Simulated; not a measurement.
**GeH (quartet): PBE, BLYP, r2SCAN, B97M-V, PBE0, B3LYP over vertical spin and charge gaps, def2-QZVPP**

How well do these functionals follow the top wave-function level for GeH (quartet) over vertical spin and charge gaps?

Computed with an electronic-structure code, Gaussian basis. Level: def2-QZVPP, all electrons in the functionals.

To be run: PBE, BLYP, r2SCAN, B97M-V, PBE0, B3LYP, at charge 0, quartet; charge 0, doublet; charge 0, sextet; charge 1, triplet; charge 1, quintet.

10 further runs of the same task are left out: 10 set aside as unsound or not needed.

### Step 1. What is computed

The geometry is a PBE0/def2-TZVP stationary point (not a proven minimum). No spin-orbit coupling is included. The filled d shell of Ge may be among the frozen orbitals whatever the setting's name suggests; the logs give the count.

2 atoms, charge 0, spin multiplicity 4.

Atoms are counted from 1 here; the program's logs count them from 0.

Bond lengths: Ge1–H2 1.572 Å.

No dispersion term is added; B97M-V holds VV10 nonlocal correlation. B3LYP takes the VWN-RPA correlation.

The geometry shown and the zero of energy belong to the point charge 0, quartet. The yardstick, RCCSD(T), and other wave-function levels (R restricted, U unrestricted, valence and pair active spaces) come from earlier runs.

### Step 2. PBE, charge 0, quartet

Input file in.yaml:

```yaml
crystal:
  periodic: [false, false, false]
  atoms:
    - {symbol: Ge, position_ang: [0.000000, 0.000000, 0.000000]}
    - {symbol: H, position_ang: [0.000000, 0.000000, 1.571873]}
basis:
  gaussian: {orbitals: "def2-QZVPP.json"}
magnetization: {spin_polarized: true, initial_magnetization: 3}
hamiltonian: {xc: {name: PBE}}
output: {orbitals: {seedname: orbitals}}
```

Launch:

```
dft run in.yaml --threads 1 --pin off --events-out ev --progress --plain --max-ram 2393MiB
```

Log, shortened:

```text
Functional definition: PBE
  name "PBE"
  cite "Perdew, Burke & Ernzerhof, Phys. Rev. Lett. 77, 3865 (1996) doi:10.1103/PhysRevLett.77.3865"
  parent pbe
[...]
567 factors; their error is unknown
[...]
mean field -56523.10364616 eV, -2077.1857462608 hartree, gradient 1.3e-5 eV, S^2 3.751796; 0 other end points of the search recorded, 0 dependent functions left out
reference -56523.10368142 eV, -2077.1857475563 hartree; 18, 15 occupied and 101, 104 virtual orbitals, 567 factors
Total energy: -56523.10368142 eV, -2077.1857475563 hartree
```

Wall time 2.2 s (1 thread of Arm Neoverse V1, shared host).

From the report: ⟨S²⟩ of the determinant 3.752 (pure quartet: 3.75).

### Step 3. PBE, charge 0, doublet

Edit in.yaml of step 2 so:

```diff
@@ -7,3 +7,3 @@
   gaussian: {orbitals: "def2-QZVPP.json"}
-magnetization: {spin_polarized: true, initial_magnetization: 3}
+magnetization: {spin_polarized: true, initial_magnetization: 1}
 hamiltonian: {xc: {name: PBE}}
```

Launched as before.

Log, shortened:

```text
Functional definition: PBE
  name "PBE"
  cite "Perdew, Burke & Ernzerhof, Phys. Rev. Lett. 77, 3865 (1996) doi:10.1103/PhysRevLett.77.3865"
  parent pbe
[...]
567 factors; their error is unknown
[...]
mean field -56525.02875939 eV, -2077.2564928670 hartree, gradient 4.3e-5 eV, S^2 0.752885; 1 other end points of the search recorded, 0 dependent functions left out
reference -56525.02879095 eV, -2077.2564940266 hartree; 17, 16 occupied and 102, 103 virtual orbitals, 567 factors
Total energy: -56525.02879095 eV, -2077.2564940266 hartree
```

Wall time 2.8 s (1 thread of Arm Neoverse V1, shared host).

From the report: ⟨S²⟩ of the determinant 0.753 (pure doublet: 0.75).

From charge 0, quartet: -44.4 kcal/mol.

### Step 4. PBE, charge 0, sextet

Edit in.yaml of step 3 so:

```diff
@@ -7,3 +7,3 @@
   gaussian: {orbitals: "def2-QZVPP.json"}
-magnetization: {spin_polarized: true, initial_magnetization: 1}
+magnetization: {spin_polarized: true, initial_magnetization: 5}
 hamiltonian: {xc: {name: PBE}}
```

Launched as before.

Log, shortened:

```text
Functional definition: PBE
  name "PBE"
  cite "Perdew, Burke & Ernzerhof, Phys. Rev. Lett. 77, 3865 (1996) doi:10.1103/PhysRevLett.77.3865"
  parent pbe
[...]
567 factors; their error is unknown
[...]
mean field -56512.60439452 eV, -2076.7999058794 hartree, gradient 4.7e-6 eV, S^2 8.751257; 0 other end points of the search recorded, 0 dependent functions left out
reference -56512.60442856 eV, -2076.7999071304 hartree; 19, 14 occupied and 100, 105 virtual orbitals, 567 factors
Total energy: -56512.60442856 eV, -2076.7999071304 hartree
```

Wall time 2.2 s (1 thread of Arm Neoverse V1, shared host).

From the report: ⟨S²⟩ of the determinant 8.751 (pure sextet: 8.75).

From charge 0, quartet: +242.1 kcal/mol.

### Step 5. PBE, charge 1, triplet

Edit in.yaml of step 4 so:

```diff
@@ -7,3 +7,4 @@
   gaussian: {orbitals: "def2-QZVPP.json"}
-magnetization: {spin_polarized: true, initial_magnetization: 5}
+total_charge: 1
+magnetization: {spin_polarized: true, initial_magnetization: 2}
 hamiltonian: {xc: {name: PBE}}
```

Launched as before.

Log, shortened:

```text
Functional definition: PBE
  name "PBE"
  cite "Perdew, Burke & Ernzerhof, Phys. Rev. Lett. 77, 3865 (1996) doi:10.1103/PhysRevLett.77.3865"
  parent pbe
[...]
567 factors; their error is unknown
[...]
mean field -56514.97003474 eV, -2076.8868415541 hartree, gradient 5.2e-6 eV, S^2 2.003872; 1 other end points of the search recorded, 0 dependent functions left out
reference -56514.97007448 eV, -2076.8868430147 hartree; 17, 15 occupied and 102, 104 virtual orbitals, 567 factors
Total energy: -56514.97007448 eV, -2076.8868430147 hartree
```

It took 2.7 s on 1 thread of Arm Neoverse V1, shared host.

From the report: ⟨S²⟩ of the determinant 2.004 (pure triplet: 2.00).

From charge 0, quartet: +187.6 kcal/mol.

### Step 6. PBE, charge 1, quintet

Edit in.yaml of step 5 so:

```diff
@@ -8,3 +8,3 @@
 total_charge: 1
-magnetization: {spin_polarized: true, initial_magnetization: 2}
+magnetization: {spin_polarized: true, initial_magnetization: 4}
 hamiltonian: {xc: {name: PBE}}
```

The command is unchanged.

Log, shortened:

```text
Functional definition: PBE
  name "PBE"
  cite "Perdew, Burke & Ernzerhof, Phys. Rev. Lett. 77, 3865 (1996) doi:10.1103/PhysRevLett.77.3865"
  parent pbe
[...]
567 factors; their error is unknown
[...]
mean field -56507.60519303 eV, -2076.6161886133 hartree, gradient 1.5e-5 eV, S^2 6.001227; 0 other end points of the search recorded, 0 dependent functions left out
reference -56507.60523340 eV, -2076.6161900970 hartree; 18, 14 occupied and 101, 105 virtual orbitals, 567 factors
Total energy: -56507.60523340 eV, -2076.6161900970 hartree
```

Wall time 2 s (1 thread of Arm Neoverse V1, shared host).

From the report: ⟨S²⟩ of the determinant 6.001 (pure quintet: 6.00).

From charge 0, quartet: +357.4 kcal/mol.

### Step 7. BLYP, charge 0, quartet

Input file in.yaml:

```yaml
crystal:
  periodic: [false, false, false]
  atoms:
    - {symbol: Ge, position_ang: [0.000000, 0.000000, 0.000000]}
    - {symbol: H, position_ang: [0.000000, 0.000000, 1.571873]}
basis:
  gaussian: {orbitals: "def2-QZVPP.json"}
magnetization: {spin_polarized: true, initial_magnetization: 3}
hamiltonian: {xc: {name: BLYP}}
```

Same command.

Log, shortened:

```text
Functional definition: BLYP
  name "BLYP"
  cite "Becke, Phys. Rev. A 38, 3098 (1988) doi:10.1103/PhysRevA.38.3098"
  cite "Lee, Yang & Parr, Phys. Rev. B 37, 785 (1988) doi:10.1103/PhysRevB.37.785"
[...]
567 factors; their error is unknown
[...]
mean field -56533.24380447 eV, -2077.5583902053 hartree, gradient 4.0e-5 eV, S^2 3.751855; 0 other end points of the search recorded, 0 dependent functions left out
reference -56533.24404095 eV, -2077.5583988959 hartree; 18, 15 occupied and 101, 104 virtual orbitals, 567 factors
Total energy: -56533.24404095 eV, -2077.5583988959 hartree
```

Wall time 2.1 s (1 thread of Arm Neoverse V1, shared host).

From the report: ⟨S²⟩ of the determinant 3.752 (pure quartet: 3.75).

### Step 8. BLYP, charge 0, doublet

Edit in.yaml of step 7 so:

```diff
@@ -7,3 +7,3 @@
   gaussian: {orbitals: "def2-QZVPP.json"}
-magnetization: {spin_polarized: true, initial_magnetization: 3}
+magnetization: {spin_polarized: true, initial_magnetization: 1}
 hamiltonian: {xc: {name: BLYP}}
```

Same command.

Log, shortened:

```text
Functional definition: BLYP
  name "BLYP"
  cite "Becke, Phys. Rev. A 38, 3098 (1988) doi:10.1103/PhysRevA.38.3098"
  cite "Lee, Yang & Parr, Phys. Rev. B 37, 785 (1988) doi:10.1103/PhysRevB.37.785"
[...]
567 factors; their error is unknown
[...]
mean field -56535.44204468 eV, -2077.6391740430 hartree, gradient 5.8e-6 eV, S^2 0.751922; 1 other end points of the search recorded, 0 dependent functions left out
reference -56535.44227560 eV, -2077.6391825293 hartree; 17, 16 occupied and 102, 103 virtual orbitals, 567 factors
Total energy: -56535.44227560 eV, -2077.6391825293 hartree
```

Run time: 2.7 s. Hardware: 1 thread of Arm Neoverse V1, shared host.

From the report: ⟨S²⟩ of the determinant 0.752 (pure doublet: 0.75).

From charge 0, quartet: -50.7 kcal/mol.

### Step 9. BLYP, charge 0, sextet

Edit in.yaml of step 8 so:

```diff
@@ -7,3 +7,3 @@
   gaussian: {orbitals: "def2-QZVPP.json"}
-magnetization: {spin_polarized: true, initial_magnetization: 1}
+magnetization: {spin_polarized: true, initial_magnetization: 5}
 hamiltonian: {xc: {name: BLYP}}
```

Same command.

Log, shortened:

```text
Functional definition: BLYP
  name "BLYP"
  cite "Becke, Phys. Rev. A 38, 3098 (1988) doi:10.1103/PhysRevA.38.3098"
  cite "Lee, Yang & Parr, Phys. Rev. B 37, 785 (1988) doi:10.1103/PhysRevB.37.785"
[...]
567 factors; their error is unknown
[...]
mean field -56522.24618312 eV, -2077.1542350750 hartree, gradient 6.8e-6 eV, S^2 8.750797; 0 other end points of the search recorded, 0 dependent functions left out
reference -56522.24646617 eV, -2077.1542454769 hartree; 19, 14 occupied and 100, 105 virtual orbitals, 567 factors
Total energy: -56522.24646617 eV, -2077.1542454769 hartree
```

Wall time 2.5 s (1 thread of Arm Neoverse V1, shared host).

From the report: ⟨S²⟩ of the determinant 8.751 (pure sextet: 8.75).

From charge 0, quartet: +253.6 kcal/mol.

### Step 10. BLYP, charge 1, triplet

Edit in.yaml of step 9 so:

```diff
@@ -7,3 +7,4 @@
   gaussian: {orbitals: "def2-QZVPP.json"}
-magnetization: {spin_polarized: true, initial_magnetization: 5}
+total_charge: 1
+magnetization: {spin_polarized: true, initial_magnetization: 2}
 hamiltonian: {xc: {name: BLYP}}
```

The command is unchanged.

Log, shortened:

```text
Functional definition: BLYP
  name "BLYP"
  cite "Becke, Phys. Rev. A 38, 3098 (1988) doi:10.1103/PhysRevA.38.3098"
  cite "Lee, Yang & Parr, Phys. Rev. B 37, 785 (1988) doi:10.1103/PhysRevB.37.785"
[...]
567 factors; their error is unknown
[...]
mean field -56525.38010144 eV, -2077.2694044493 hartree, gradient 2.9e-5 eV, S^2 2.003503; 3 other end points of the search recorded, 0 dependent functions left out
reference -56525.38034388 eV, -2077.2694133589 hartree; 17, 15 occupied and 102, 104 virtual orbitals, 567 factors
Total energy: -56525.38034388 eV, -2077.2694133589 hartree
```

Wall time 2.8 s (1 thread of Arm Neoverse V1, shared host).

From the report: ⟨S²⟩ of the determinant 2.004 (pure triplet: 2.00).

From charge 0, quartet: +181.3 kcal/mol.

### Step 11. BLYP, charge 1, quintet

Edit in.yaml of step 10 so:

```diff
@@ -8,3 +8,3 @@
 total_charge: 1
-magnetization: {spin_polarized: true, initial_magnetization: 2}
+magnetization: {spin_polarized: true, initial_magnetization: 4}
 hamiltonian: {xc: {name: BLYP}}
```

Launched as before.

Log, shortened:

```text
Functional definition: BLYP
  name "BLYP"
  cite "Becke, Phys. Rev. A 38, 3098 (1988) doi:10.1103/PhysRevA.38.3098"
  cite "Lee, Yang & Parr, Phys. Rev. B 37, 785 (1988) doi:10.1103/PhysRevB.37.785"
[...]
567 factors; their error is unknown
[...]
mean field -56517.51453244 eV, -2076.9803501200 hartree, gradient 1.7e-5 eV, S^2 6.000778; 0 other end points of the search recorded, 0 dependent functions left out
reference -56517.51480069 eV, -2076.9803599780 hartree; 18, 14 occupied and 101, 105 virtual orbitals, 567 factors
Total energy: -56517.51480069 eV, -2076.9803599780 hartree
```

Wall time 2.1 s (1 thread of Arm Neoverse V1, shared host).

From the report: ⟨S²⟩ of the determinant 6.001 (pure quintet: 6.00).

From charge 0, quartet: +362.7 kcal/mol.

### Step 12. r2SCAN, charge 0, quartet

Input file in.yaml:

```yaml
crystal:
  periodic: [false, false, false]
  atoms:
    - {symbol: Ge, position_ang: [0.000000, 0.000000, 0.000000]}
    - {symbol: H, position_ang: [0.000000, 0.000000, 1.571873]}
basis:
  gaussian: {orbitals: "def2-QZVPP.json"}
magnetization: {spin_polarized: true, initial_magnetization: 3}
hamiltonian: {xc: {name: r2SCAN}}
```

Launched as before.

Log, shortened:

```text
Functional definition: r2SCAN
  name "r2SCAN"
  cite "Furness, Kaplan, Ning, Perdew & Sun, J. Phys. Chem. Lett. 11, 8208 (2020) doi:10.1021/acs.jpclett.0c02405"
  cite "Furness, Kaplan, Ning, Perdew & Sun, J. Phys. Chem. Lett. 11, 9248 (2020) doi:10.1021/acs.jpclett.0c03077"
  parent r2scan
[...]
567 factors; their error is unknown
[...]
mean field -56531.49062843 eV, -2077.4939621740 hartree, gradient 3.1e-5 eV, S^2 3.753820; 0 other end points of the search recorded, 0 dependent functions left out
reference -56531.49064204 eV, -2077.4939626743 hartree; 18, 15 occupied and 101, 104 virtual orbitals, 567 factors
Total energy: -56531.49064204 eV, -2077.4939626743 hartree
```

It took 4.4 s on 1 thread of Arm Neoverse V1, shared host.

From the report: ⟨S²⟩ of the determinant 3.754 (pure quartet: 3.75).

### Step 13. r2SCAN, charge 0, doublet

Edit in.yaml of step 12 so:

```diff
@@ -7,3 +7,3 @@
   gaussian: {orbitals: "def2-QZVPP.json"}
-magnetization: {spin_polarized: true, initial_magnetization: 3}
+magnetization: {spin_polarized: true, initial_magnetization: 1}
 hamiltonian: {xc: {name: r2SCAN}}
```

The command is unchanged.

Log, shortened:

```text
Functional definition: r2SCAN
  name "r2SCAN"
  cite "Furness, Kaplan, Ning, Perdew & Sun, J. Phys. Chem. Lett. 11, 8208 (2020) doi:10.1021/acs.jpclett.0c02405"
  cite "Furness, Kaplan, Ning, Perdew & Sun, J. Phys. Chem. Lett. 11, 9248 (2020) doi:10.1021/acs.jpclett.0c03077"
  parent r2scan
[...]
567 factors; their error is unknown
[...]
mean field -56533.21123495 eV, -2077.5571932975 hartree, gradient 3.7e-5 eV, S^2 0.756387; 4 other end points of the search recorded, 0 dependent functions left out
reference -56533.21124823 eV, -2077.5571937857 hartree; 17, 16 occupied and 102, 103 virtual orbitals, 567 factors
Total energy: -56533.21124823 eV, -2077.5571937857 hartree
```

Wall time 8 s (1 thread of Arm Neoverse V1, shared host).

From the report: ⟨S²⟩ of the determinant 0.756 (pure doublet: 0.75).

From charge 0, quartet: -39.7 kcal/mol.

### Step 14. r2SCAN, charge 0, sextet

Edit in.yaml of step 13 so:

```diff
@@ -7,3 +7,3 @@
   gaussian: {orbitals: "def2-QZVPP.json"}
-magnetization: {spin_polarized: true, initial_magnetization: 1}
+magnetization: {spin_polarized: true, initial_magnetization: 5}
 hamiltonian: {xc: {name: r2SCAN}}
```

The command is unchanged.

Log, shortened:

```text
Functional definition: r2SCAN
  name "r2SCAN"
  cite "Furness, Kaplan, Ning, Perdew & Sun, J. Phys. Chem. Lett. 11, 8208 (2020) doi:10.1021/acs.jpclett.0c02405"
  cite "Furness, Kaplan, Ning, Perdew & Sun, J. Phys. Chem. Lett. 11, 9248 (2020) doi:10.1021/acs.jpclett.0c03077"
  parent r2scan
[...]
567 factors; their error is unknown
[...]
mean field -56521.33405880 eV, -2077.1207151247 hartree, gradient 4.7e-6 eV, S^2 8.752414; 0 other end points of the search recorded, 0 dependent functions left out
reference -56521.33407102 eV, -2077.1207155739 hartree; 19, 14 occupied and 100, 105 virtual orbitals, 567 factors
Total energy: -56521.33407102 eV, -2077.1207155739 hartree
```

It took 4.2 s on 1 thread of Arm Neoverse V1, shared host.

From the report: ⟨S²⟩ of the determinant 8.752 (pure sextet: 8.75).

From charge 0, quartet: +234.2 kcal/mol.

### Step 15. r2SCAN, charge 1, triplet

Edit in.yaml of step 14 so:

```diff
@@ -7,3 +7,4 @@
   gaussian: {orbitals: "def2-QZVPP.json"}
-magnetization: {spin_polarized: true, initial_magnetization: 5}
+total_charge: 1
+magnetization: {spin_polarized: true, initial_magnetization: 2}
 hamiltonian: {xc: {name: r2SCAN}}
```

Same command.

Log, shortened:

```text
Functional definition: r2SCAN
  name "r2SCAN"
  cite "Furness, Kaplan, Ning, Perdew & Sun, J. Phys. Chem. Lett. 11, 8208 (2020) doi:10.1021/acs.jpclett.0c02405"
  cite "Furness, Kaplan, Ning, Perdew & Sun, J. Phys. Chem. Lett. 11, 9248 (2020) doi:10.1021/acs.jpclett.0c03077"
  parent r2scan
[...]
567 factors; their error is unknown
[...]
mean field -56523.17755849 eV, -2077.1884624886 hartree, gradient 9.7e-6 eV, S^2 2.009490; 2 other end points of the search recorded, 0 dependent functions left out
reference -56523.17757348 eV, -2077.1884630396 hartree; 17, 15 occupied and 102, 104 virtual orbitals, 567 factors
Total energy: -56523.17757348 eV, -2077.1884630396 hartree
```

Wall time 7.5 s (1 thread of Arm Neoverse V1, shared host).

From the report: ⟨S²⟩ of the determinant 2.009 (pure triplet: 2.00).

From charge 0, quartet: +191.7 kcal/mol.

### Step 16. r2SCAN, charge 1, quintet

Edit in.yaml of step 15 so:

```diff
@@ -8,3 +8,3 @@
 total_charge: 1
-magnetization: {spin_polarized: true, initial_magnetization: 2}
+magnetization: {spin_polarized: true, initial_magnetization: 4}
 hamiltonian: {xc: {name: r2SCAN}}
```

Same command.

Log, shortened:

```text
Functional definition: r2SCAN
  name "r2SCAN"
  cite "Furness, Kaplan, Ning, Perdew & Sun, J. Phys. Chem. Lett. 11, 8208 (2020) doi:10.1021/acs.jpclett.0c02405"
  cite "Furness, Kaplan, Ning, Perdew & Sun, J. Phys. Chem. Lett. 11, 9248 (2020) doi:10.1021/acs.jpclett.0c03077"
  parent r2scan
[...]
567 factors; their error is unknown
[...]
mean field -56516.32388946 eV, -2076.9365947975 hartree, gradient 2.0e-5 eV, S^2 6.002305; 0 other end points of the search recorded, 0 dependent functions left out
reference -56516.32390461 eV, -2076.9365953540 hartree; 18, 14 occupied and 101, 105 virtual orbitals, 567 factors
Total energy: -56516.32390461 eV, -2076.9365953540 hartree
```

Wall time 4.1 s (1 thread of Arm Neoverse V1, shared host).

From the report: ⟨S²⟩ of the determinant 6.002 (pure quintet: 6.00).

From charge 0, quartet: +349.8 kcal/mol.

### Step 17. B97M-V, charge 0, quartet

Input file in.yaml:

```yaml
crystal:
  periodic: [false, false, false]
  atoms:
    - {symbol: Ge, position_ang: [0.000000, 0.000000, 0.000000]}
    - {symbol: H, position_ang: [0.000000, 0.000000, 1.571873]}
basis:
  gaussian: {orbitals: "def2-QZVPP.json"}
magnetization: {spin_polarized: true, initial_magnetization: 3}
hamiltonian: {xc: {name: B97M-V}}
```

The command is unchanged.

Log, shortened:

```text
Functional definition: B97M-V
  name "B97M-V"
  cite "Mardirossian & Head-Gordon, J. Chem. Phys. 142, 074111 (2015) doi:10.1063/1.4907719"
  cite "Becke, J. Chem. Phys. 107, 8554 (1997) doi:10.1063/1.475007"
  cite "Vydrov & Van Voorhis, J. Chem. Phys. 133, 244103 (2010) doi:10.1063/1.3521275"
  # Of w^i u^j: cxij and so on, Table III.
[...]
  gx(w, u) = cx00 + cx01*u + cx02*u^2 + (cx10 + cx11*u)*w
[...]
  gos(w, u) = cos00 + cos01*u + cos03*u^3 + cos10*w + cos32*w^3*u^2
[...]
      + integral(e_c_pw_mod_opposite_spin*gos(b97_w_opposite, b97_u_opposite)) + vv10(b, c)
567 factors; their error is unknown
[...]
mean field -56520.73642316 eV, -2077.0987524198 hartree, gradient 4.5e-5 eV, S^2 3.752493; 0 other end points of the search recorded, 0 dependent functions left out
reference -56520.73647172 eV, -2077.0987542045 hartree; 18, 15 occupied and 101, 104 virtual orbitals, 567 factors
Total energy: -56520.73647172 eV, -2077.0987542045 hartree
```

Wall time 9 s (1 thread of Arm Neoverse V1, shared host).

From the report: ⟨S²⟩ of the determinant 3.752 (pure quartet: 3.75).

### Step 18. B97M-V, charge 0, doublet

Edit in.yaml of step 17 so:

```diff
@@ -7,3 +7,3 @@
   gaussian: {orbitals: "def2-QZVPP.json"}
-magnetization: {spin_polarized: true, initial_magnetization: 3}
+magnetization: {spin_polarized: true, initial_magnetization: 1}
 hamiltonian: {xc: {name: B97M-V}}
```

The command is unchanged.

Log, shortened:

```text
Functional definition: B97M-V
  name "B97M-V"
  cite "Mardirossian & Head-Gordon, J. Chem. Phys. 142, 074111 (2015) doi:10.1063/1.4907719"
  cite "Becke, J. Chem. Phys. 107, 8554 (1997) doi:10.1063/1.475007"
  cite "Vydrov & Van Voorhis, J. Chem. Phys. 133, 244103 (2010) doi:10.1063/1.3521275"
  # Of w^i u^j: cxij and so on, Table III.
[...]
  gx(w, u) = cx00 + cx01*u + cx02*u^2 + (cx10 + cx11*u)*w
[...]
  gos(w, u) = cos00 + cos01*u + cos03*u^3 + cos10*w + cos32*w^3*u^2
[...]
      + integral(e_c_pw_mod_opposite_spin*gos(b97_w_opposite, b97_u_opposite)) + vv10(b, c)
567 factors; their error is unknown
[...]
mean field -56522.87601079 eV, -2077.1773808150 hartree, gradient 1.4e-5 eV, S^2 0.753778; 1 other end points of the search recorded, 0 dependent functions left out
reference -56522.87605624 eV, -2077.1773824852 hartree; 17, 16 occupied and 102, 103 virtual orbitals, 567 factors
Total energy: -56522.87605624 eV, -2077.1773824852 hartree
```

Run time: 10 s. Hardware: 1 thread of Arm Neoverse V1, shared host.

From the report: ⟨S²⟩ of the determinant 0.754 (pure doublet: 0.75).

From charge 0, quartet: -49.3 kcal/mol.

### Step 19. B97M-V, charge 0, sextet

Edit in.yaml of step 18 so:

```diff
@@ -7,3 +7,3 @@
   gaussian: {orbitals: "def2-QZVPP.json"}
-magnetization: {spin_polarized: true, initial_magnetization: 1}
+magnetization: {spin_polarized: true, initial_magnetization: 5}
 hamiltonian: {xc: {name: B97M-V}}
```

Same command.

Log, shortened:

```text
Functional definition: B97M-V
  name "B97M-V"
  cite "Mardirossian & Head-Gordon, J. Chem. Phys. 142, 074111 (2015) doi:10.1063/1.4907719"
  cite "Becke, J. Chem. Phys. 107, 8554 (1997) doi:10.1063/1.475007"
  cite "Vydrov & Van Voorhis, J. Chem. Phys. 133, 244103 (2010) doi:10.1063/1.3521275"
  # Of w^i u^j: cxij and so on, Table III.
[...]
  gx(w, u) = cx00 + cx01*u + cx02*u^2 + (cx10 + cx11*u)*w
[...]
  gos(w, u) = cos00 + cos01*u + cos03*u^3 + cos10*w + cos32*w^3*u^2
[...]
      + integral(e_c_pw_mod_opposite_spin*gos(b97_w_opposite, b97_u_opposite)) + vv10(b, c)
567 factors; their error is unknown
[...]
mean field -56509.99428004 eV, -2076.7039859416 hartree, gradient 1.5e-5 eV, S^2 8.751782; 0 other end points of the search recorded, 0 dependent functions left out
reference -56509.99432781 eV, -2076.7039876971 hartree; 19, 14 occupied and 100, 105 virtual orbitals, 567 factors
Total energy: -56509.99432781 eV, -2076.7039876971 hartree
```

Wall time 7.5 s (1 thread of Arm Neoverse V1, shared host).

From the report: ⟨S²⟩ of the determinant 8.752 (pure sextet: 8.75).

From charge 0, quartet: +247.7 kcal/mol.

[end of part 1 of 2]
